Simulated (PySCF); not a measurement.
# 4-methyl-1-fluorobenzene: NMR shifts

Aim: predict the NMR shifts of 4-methyl-1-fluorobenzene (`Cc1ccc(F)cc1`).

Programs: PySCF 2.14.0, with density-fitted response routines of our own. Each step states its level of theory. These are calculated values for one molecule in the gas phase, unless marked as measured. Atoms count from 0, in the outputs and in this text.

### 1 The molecule as given

15 atoms, charge 0, multiplicity 1; geometry from: GFN2-xTB.

Bonds of the start (Å): C0–C1 1.50, C1–C2 1.39, C2–C3 1.38, C3–C4 1.38, C4–F5 1.35, C4–C6 1.38, C6–C7 1.38, C7–C1 1.39, C0–H8 1.09, C0–H9 1.09, C0–H10 1.09, C2–H11 1.08, C3–H12 1.08, C6–H13 1.08, C7–H14 1.08.

### 2 Shielding tensors: PBE0/pcSseg-1

Job settings and geometry (Å):

```
{"job": {"kind": "nmr", "xc": "PBE0", "basis": "pcSseg-1"}, "charge": 0, "multiplicity": 1}
C      2.216246    -0.234843    -0.047558
C      0.727007    -0.074874    -0.002715
C     -0.098990    -1.180517     0.162199
C     -1.475318    -1.046310     0.185830
C     -2.021240     0.214989     0.038804
F     -3.365461     0.357217     0.062728
C     -1.228991     1.334834    -0.130756
C      0.145133     1.178813    -0.149860
H      2.533273    -1.085710     0.550342
H      2.541890    -0.404809    -1.074255
H      2.714541     0.659427     0.318525
H      0.340121    -2.161097     0.274011
H     -2.121393    -1.900165     0.315991
H     -1.686747     2.304861    -0.244457
H      0.775514     2.046175    -0.280742
```

With the program's defaults for keys left out, this is: GIAO PBE0/pcSseg-1 NMR shielding, non-relativistic, gas phase.

What will the session give for the following? ¹³C shifts against TMS (PBE0/pcSseg-1, means over atoms taken as alike); ¹H shifts against TMS (PBE0/pcSseg-1, means over atoms taken as alike); ¹⁹F shifts against CFCl3 (PBE0/pcSseg-1). Wanted: ¹³C shifts against TMS; ¹H shifts against TMS; ¹⁹F shifts against CFCl3.

**Answer**, as computed:

| quantity | value |
| --- | --- |
| ¹³C shifts against TMS (PBE0/pcSseg-1, means over atoms taken as alike) | 171.1, 138.4, 135.7, 121.2, 23.4 ppm |
| ¹H shifts against TMS (PBE0/pcSseg-1, means over atoms taken as alike) | 7.46, 7.27, 2.47 ppm |
| ¹⁹F shifts against CFCl3 (PBE0/pcSseg-1) | -121.0 ppm |
| measured, and computed on the same scale | F5 δ -119.2, -121.0 ppm |

What this shows: At PBE0/pcSseg-1: The widest tensor belongs to C1: span 232 ppm, with a paramagnetic part of -213 ppm. The one measured ¹⁹F shift is missed by -1.8 ppm (computed less measured, unscaled). Vibration, temperature and solvent are missing from the calculation, and it holds one conformer, so part of the miss against the measured shifts is not the functional's. NICS(1)zz of -28 ppm above the planar ring from C1 marks a diatropic (aromatic) ring current.

**Sources of the measured values.**

From G. Saielli, R. Bini, A. Bagno, Computational 19F NMR. 2. Organic compounds, RSC Adv. 2014, ESI (exp. from Berger-Braun-Kalinowski 1994 and Everett 1995): ¹⁹F shift of F5 against CFCl3 (phase not stated) -119.2 ppm.

Cost: the PBE0/pcSseg-1 NMR shielding run behind this (15 atoms in its input) took 19 s of wall time on one thread (processor not recorded).
